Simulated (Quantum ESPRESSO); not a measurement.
## PbO (Litharge) under changes of volume

One of the cells (19.940 Å³/atom); the others are scaled copies at fixed shape and fractional positions:

```
Pb O
1.0
     3.99000    0.00000    0.00000
     0.00000    3.99000    0.00000
     0.00000    0.00000    5.01000
Pb O
2 2
Direct
  0.50000 0.00000 0.76000
  0.00000 0.50000 0.24000
  0.50000 0.50000 0.00000
  0.00000 0.00000 0.00000
```

```yaml
Program: Quantum ESPRESSO 7.5
Functional: LDA
Potentials_or_basis: GBRV 1.5 LDA
Cutoff: 612 eV
Density_cutoff: 4898 eV
k_mesh: 7 × 7 × 6
Occupations: fermi-dirac, width 0.05 eV
Spin: no spin polarisation
```

```tsv
volume (Å³/atom)	energy over the lowest point (meV/atom)	pressure (GPa)	gap on the mesh (eV)
18.744	1.52	1.5	1.30
19.142	0.00	-0.5	1.34
19.541	3.22	-2.3	1.37
19.940	10.64	-3.9	1.40
20.339	21.76	-5.3	1.42
20.738	?	?	?
21.136	53.68	-7.7	1.46
```

Question: What does the run at 20.738 Å³/atom give?

Answer: Energy over the lowest point 36.24 meV/atom; pressure -6.6 GPa; gap on the mesh 1.44 eV.

Worked out: A Birch-Murnaghan fit of order 3 (a polynomial in V^(-2/3)) to the other rows has its minimum at 19.06 Å³/atom with B0 = V·E''(V) = 92 GPa and B' = 4.5 at fixed shape and positions, which overstates the stiffness. It gives 36.26 meV/atom at 20.738 Å³/atom, against the run's 36.24, and -dE/dV = -6.4 GPa, against -6.6. 

Energies are extrapolated to zero smearing.

Caveats: spin-orbit coupling is left out, which as a rule narrows the gap of such compounds by several tenths of an eV; an odd mesh through Γ misses points on the zone boundary, where band edges often lie.

Run times: 7 timed runs behind this (LDA single point; inputs of 4 atoms) took 33 to 55 s of wall time each (median 47 s), on 2 MPI ranks of Arm Neoverse V1. Launch command: `OMP_NUM_THREADS=1 mpirun -n 2 pw.x -nk 2 -in pw.in > pw.out`. The hosts were shared with other jobs, which can slow a run.
